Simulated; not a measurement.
# C₃H₁₀HfOS₃: one molecule under many settings, part 2 of 2

Gaussian basis; the settings change from run to run.

## Step 6: BCCD(T)/def2-SVP

Options: charge -1, multiplicity 2, restricted open-shell orbitals, atoms shaken by 0.03 Å, density fitting with def2-universal-jkfit, correlated electrons set to all, 1 DIIS vectors.

Contents of in.yaml:

```yaml
crystal:
  periodic: [false, false, false]
  atoms:
    - {symbol: C, position_ang: [2.329084, -1.153085, -1.700206]}
    - {symbol: S, position_ang: [2.307481, -1.173318, 0.114719]}
    - {symbol: Hf, position_ang: [0.246229, 0.151538, 0.268958]}
    - {symbol: O, position_ang: [-1.061978, -0.593567, -0.882668]}
    - {symbol: S, position_ang: [0.870459, 2.429878, -0.224765]}
    - {symbol: C, position_ang: [-0.900614, 2.948385, -0.354792]}
    - {symbol: S, position_ang: [-0.581928, 0.054724, 2.546811]}
    - {symbol: C, position_ang: [-1.129664, -1.682726, 2.373709]}
    - {symbol: H, position_ang: [1.637655, -0.465213, -2.180442]}
    - {symbol: H, position_ang: [3.384242, -0.865628, -2.025933]}
    - {symbol: H, position_ang: [2.176245, -2.154888, -2.125784]}
    - {symbol: H, position_ang: [-1.789149, -0.768933, -1.580924]}
    - {symbol: H, position_ang: [-1.011692, 3.895426, 0.264550]}
    - {symbol: H, position_ang: [-1.179832, 3.273517, -1.356254]}
    - {symbol: H, position_ang: [-1.630147, 2.230901, -0.023256]}
    - {symbol: H, position_ang: [-0.825320, -2.198114, 1.443893]}
    - {symbol: H, position_ang: [-0.699736, -2.216305, 3.277065]}
    - {symbol: H, position_ang: [-2.235729, -1.682813, 2.532464]}
basis:
  gaussian: {orbitals: def2-SVP, fitting: {mean_field: def2-universal-jkfit}}
total_charge: -1
magnetization: {spin_polarized: false, initial_magnetization: 1}
hamiltonian: {xc: {name: HF}}
correlation: {method: bccd_t, electrons: all, diis_vectors: 1}
```

Run with:

```sh
> dft run in.yaml --threads 4 --pin off --events-out ev --progress --plain --max-ram 46080MiB --backend cuda --devices 0, --max-vram 37GiB
```

Standard output (excerpt; [...] marks lines left out):

```text
Functional definition: HF
  name "HF"
  cite "Fock, Z. Phys. 61, 126 (1930) doi:10.1007/BF01340294"
  parent pbe
[...]
1093 factors; integrals over basis functions are off by at most 2.6e-1 eV
[...]
mean field -39020.22667081 eV, -1433.9668812928 hartree, gradient 2.3e-6 eV, S^2 0.750000; 13 other end points of the search recorded, 0 dependent functions left out
[...]
determinant -39020.22667081 eV, -1433.9668812928 hartree, with singles and doubles -39057.59458546 eV, -1435.3401268270 hartree
determinant -39020.10589884 eV, -1433.9624430046 hartree, with singles and doubles -39057.50191986 eV, -1435.3367214292 hartree
determinant -39018.99706498 eV, -1433.9216941117 hartree, with singles and doubles -39056.84099217 eV, -1435.3124327847 hartree
determinant -39020.22667081 eV, -1433.9668812928 hartree, with singles and doubles -39057.60393241 eV, -1435.3404703212 hartree
determinant -39020.10589884 eV, -1433.9624430046 hartree, with singles and doubles -39057.50996049 eV, -1435.3370169169 hartree
reference -39020.22667081 eV, -1433.9668812928 hartree; 49, 48 occupied and 143, 144 virtual orbitals, 1093 factors
second order -35.09230349 eV of doubles, -0.03939600 eV of singles
cycle   1  -37.27762101 eV  change    1.0e-1 eV  update   2.0e-2
[...]
cycle  66  -37.29489342 eV  change    1.1e-5 eV  update   1.2e-4
perturbative correction -1.32523902 eV, -0.0487016359 hartree
Total energy: -39058.84680326 eV, -1435.3861449825 hartree
```

Run time: 2 min. Hardware: 1 × H100 (card shared with other runs) with 4 threads of AMD EPYC 7R13, shared host; peak host memory 3.1 GiB.

## Step 7: revPBE/def2-TZVPP

Contents of in.yaml:

```yaml
crystal:
  periodic: [false, false, false]
  atoms:
    - {symbol: C, position_ang: [2.372977, -1.170164, -1.743349]}
    - {symbol: S, position_ang: [2.281678, -1.191113, 0.082276]}
    - {symbol: Hf, position_ang: [0.258610, 0.133616, 0.232814]}
    - {symbol: O, position_ang: [-1.064343, -0.515325, -0.987102]}
    - {symbol: S, position_ang: [0.826644, 2.437679, -0.252959]}
    - {symbol: C, position_ang: [-0.904769, 3.014100, -0.360753]}
    - {symbol: S, position_ang: [-0.542393, 0.026596, 2.516412]}
    - {symbol: C, position_ang: [-1.139555, -1.697429, 2.401943]}
    - {symbol: H, position_ang: [1.676029, -0.461822, -2.199179]}
    - {symbol: H, position_ang: [3.381661, -0.874220, -2.028562]}
    - {symbol: H, position_ang: [2.160263, -2.166578, -2.127777]}
    - {symbol: H, position_ang: [-1.752346, -0.809042, -1.574351]}
    - {symbol: H, position_ang: [-1.011267, 3.889727, 0.278280]}
    - {symbol: H, position_ang: [-1.134272, 3.281151, -1.391342]}
    - {symbol: H, position_ang: [-1.627748, 2.266153, -0.022841]}
    - {symbol: H, position_ang: [-0.830010, -2.198722, 1.480596]}
    - {symbol: H, position_ang: [-0.723968, -2.256690, 3.239141]}
    - {symbol: H, position_ang: [-2.227202, -1.707886, 2.456763]}
basis:
  gaussian: {orbitals: def2-TZVPP}
hamiltonian: {xc: {name: revPBE}}
output: {forces: true}
```

Same command.

Standard output (excerpt; [...] marks lines left out):

```text
Functional definition: revPBE
  name "revPBE"
  cite "Zhang & Yang, Phys. Rev. Lett. 80, 890 (1998) doi:10.1103/PhysRevLett.80.890"
  cite "Perdew, Burke & Ernzerhof, Phys. Rev. Lett. 77, 3865 (1996) doi:10.1103/PhysRevLett.77.3865"
[...]
2491 factors; their error is unknown
[...]
mean field -39136.93516953 eV, -1438.2558395127 hartree, gradient 5.2e-5 eV, S^2 0.000000; 0 other end points of the search recorded, 0 dependent functions left out
[...]
reference -39136.93524345 eV, -1438.2558422294 hartree; 48, 48 occupied and 398, 398 virtual orbitals, 2491 factors
Total energy: -39136.93524345 eV, -1438.2558422294 hartree
Atom 0 at     2.372977    -1.170164    -1.743349 Å, force     0.029312    -0.014257    -0.164403 eV/Å
Atom 1 at     2.281678    -1.191113     0.082276 Å, force     0.246868    -0.159575     0.385117 eV/Å
[...]
Atom 8 at     1.676029    -0.461822    -2.199179 Å, force    -0.124149     0.138873    -0.117449 eV/Å
Atom 9 at     3.381661    -0.874220    -2.028562 Å, force     0.241513     0.061813    -0.086869 eV/Å
Atom 10 at     2.160263    -2.166578    -2.127777 Å, force    -0.038923    -0.237138    -0.114056 eV/Å
Atom 11 at    -1.752346    -0.809042    -1.574351 Å, force    -0.352001    -0.149408    -0.299655 eV/Å
Atom 12 at    -1.011267     3.889727     0.278280 Å, force    -0.042303     0.217580     0.140895 eV/Å
Atom 13 at    -1.134272     3.281151    -1.391342 Å, force    -0.071674     0.077932    -0.240501 eV/Å
Atom 14 at    -1.627748     2.266153    -0.022841 Å, force    -0.164834    -0.123631     0.065881 eV/Å
Atom 15 at    -0.830010    -2.198722     1.480596 Å, force     0.051817    -0.126114    -0.170138 eV/Å
Atom 16 at    -0.723968    -2.256690     3.239141 Å, force     0.082696    -0.148729     0.200610 eV/Å
Atom 17 at    -2.227202    -1.707886     2.456763 Å, force    -0.261093    -0.024881     0.020464 eV/Å
Dipole moment:    -0.632761    -0.298294    -0.564521 e Å
```

Run time: 2.6 s. Hardware: 1 × H100 (card shared with other runs) with 4 threads of AMD EPYC 7R13, shared host; peak host memory 0.98 GiB.

Largest force 0.489 eV/Å, dipole 4.32 D.

## Step 8: B3LYP/ANO-RCC-VTZP

Options: atoms shaken by 0.08 Å, a grid of angular degree 47, D3(BJ) dispersion, high accuracy.

Contents of in.yaml:

```yaml
crystal:
  periodic: [false, false, false]
  atoms:
    - {symbol: C, position_ang: [2.434005, -1.100510, -1.694356]}
    - {symbol: S, position_ang: [2.392109, -1.218158, 0.146034]}
    - {symbol: Hf, position_ang: [0.322085, 0.297407, 0.275588]}
    - {symbol: O, position_ang: [-1.032527, -0.651926, -0.960585]}
    - {symbol: S, position_ang: [0.815277, 2.698509, -0.307959]}
    - {symbol: C, position_ang: [-0.960144, 3.013827, -0.364336]}
    - {symbol: S, position_ang: [-0.440337, -0.056465, 2.617087]}
    - {symbol: C, position_ang: [-1.135467, -1.770391, 2.507922]}
    - {symbol: H, position_ang: [1.746369, -0.352084, -2.126997]}
    - {symbol: H, position_ang: [3.506818, -0.730955, -2.151054]}
    - {symbol: H, position_ang: [2.098240, -2.100237, -2.204985]}
    - {symbol: H, position_ang: [-1.629330, -0.804516, -1.575473]}
    - {symbol: H, position_ang: [-1.016407, 3.843964, 0.317914]}
    - {symbol: H, position_ang: [-1.118657, 3.398890, -1.422585]}
    - {symbol: H, position_ang: [-1.524745, 2.399903, -0.027460]}
    - {symbol: H, position_ang: [-0.826169, -2.221611, 1.506611]}
    - {symbol: H, position_ang: [-0.811950, -2.222591, 3.223537]}
    - {symbol: H, position_ang: [-2.256939, -1.684654, 2.490457]}
basis:
  gaussian: {orbitals: ANO-RCC-VTZP, final_grid: {core_spheres: 20, valence_spheres: 16, degree: 47}}
hamiltonian: {xc: {name: B3LYP}, dispersion: d3bj}
accuracy: high
output: {forces: true}
```

The command is unchanged.

Standard output (excerpt; [...] marks lines left out):

```text
Functional definition: B3LYP
  name "B3LYP"
  cite "Stephens, Devlin, Chabalowski & Frisch, J. Phys. Chem. 98, 11623 (1994) doi:10.1021/j100096a001"
  cite "Becke, Phys. Rev. A 38, 3098 (1988) doi:10.1103/PhysRevA.38.3098"
  cite "Lee, Yang & Parr, Phys. Rev. B 37, 785 (1988) doi:10.1103/PhysRevB.37.785"
  cite "Vosko, Wilk & Nusair, Can. J. Phys. 58, 1200 (1980) doi:10.1139/p80-159"
[...]
8891 factors; integrals over basis functions are off by at most 5.8e-9 eV
[...]
mean field -448287.95887706 eV, -16474.2786282398 hartree, gradient 7.3e-8 eV, S^2 0.000000; 0 other end points of the search recorded, 0 dependent functions left out
[...]
reference -448287.95894735 eV, -16474.2786308230 hartree; 78, 78 occupied and 388, 388 virtual orbitals, 8891 factors
Total energy: -448288.95006023 eV, -16474.3150535496 hartree
Relativity: scalar
[...]
Atom 8 at     1.746369    -0.352084    -2.126997 Å, force     0.081717    -0.141131     0.439455 eV/Å
Atom 9 at     3.506818    -0.730955    -2.151054 Å, force    -2.445972    -1.206594     1.421266 eV/Å
Atom 10 at     2.098240    -2.100237    -2.204985 Å, force     0.913009     1.713859     1.102195 eV/Å
Atom 11 at    -1.629330    -0.804516    -1.575473 Å, force    -4.171439    -0.958467    -4.333421 eV/Å
Atom 12 at    -1.016407     3.843964     0.317914 Å, force    -0.498617     0.617680     0.031749 eV/Å
Atom 13 at    -1.118657     3.398890    -1.422585 Å, force    -0.553096    -0.786363     1.478819 eV/Å
Atom 14 at    -1.524745     2.399903    -0.027460 Å, force    -6.956775    -8.025906     3.443482 eV/Å
Atom 15 at    -0.826169    -2.221611     1.506611 Å, force    -0.382761     0.319575     1.517875 eV/Å
Atom 16 at    -0.811950    -2.222591     3.223537 Å, force     3.610997    -5.380158     8.078716 eV/Å
Atom 17 at    -2.256939    -1.684654     2.490457 Å, force     1.160720    -0.175616     0.190417 eV/Å
Dipole moment:    -0.626263    -0.039210    -0.424954 e Å
```

Run time: 2.3 min. Hardware: 1 × H100 (card shared with other runs) with 4 threads of AMD EPYC 7R13, shared host; peak host memory 3.5 GiB.

Largest force 12.443 eV/Å, dipole 3.64 D.

## Step 9: All runs side by side

```
              level  charge  multiplicity  geometry  functions  energy (eV)     time
   B2PLYP/def2-TZVP      -1             2   relaxed        335   -39124.286     15 s
  B2PLYP/def2-TZVPD       1             2   relaxed        422   -39116.295     15 s
r2SCAN/x2c-TZVPPall       0             1   relaxed        487  -448283.496    4.3 s
 r2SCAN/def2-mTZVPP       0             1   relaxed        248   -39218.690      8 s
   BCCD(T)/def2-SVP      -1             2    shaken        192   -39058.847    2 min
  revPBE/def2-TZVPP       0             1   relaxed        446   -39136.935    2.6 s
 B3LYP/ANO-RCC-VTZP       0             1    shaken        466  -448288.950  2.3 min
```

## Step 10: What came out

This closing draws on all 2 parts.

```
                                         quantity                        value
                                             runs                            7
                                         quickest     revPBE/def2-TZVPP, 2.6 s
                                          slowest  B3LYP/ANO-RCC-VTZP, 2.3 min
spread of total energies, same state and geometry                  409146.6 eV
                  dipole, same state and geometry               4.32 to 4.58 D
```

**Reading.** B3LYP/ANO-RCC-VTZP took 53 times as long as revPBE/def2-TZVPP. The jobs differ in tasks and options as well as level. Total energies at one charge and spin differ by 409147 eV between levels, so only differences within one level mean anything. Some of these runs are scalar-relativistic and others not, which shifts the totals of all-electron atoms past neon by several eV an atom and more; core potentials, where a basis has them, take the core out of the total altogether. At the PBE0-D4/def2-TZVP geometry and in the same state, the sound runs without point charges leave forces up to 0.49 eV/Å (revPBE/def2-TZVPP), against 12.4 eV/Å where the atoms were moved. At that geometry and state the dipole changes by 6 % between the lowest and highest value.
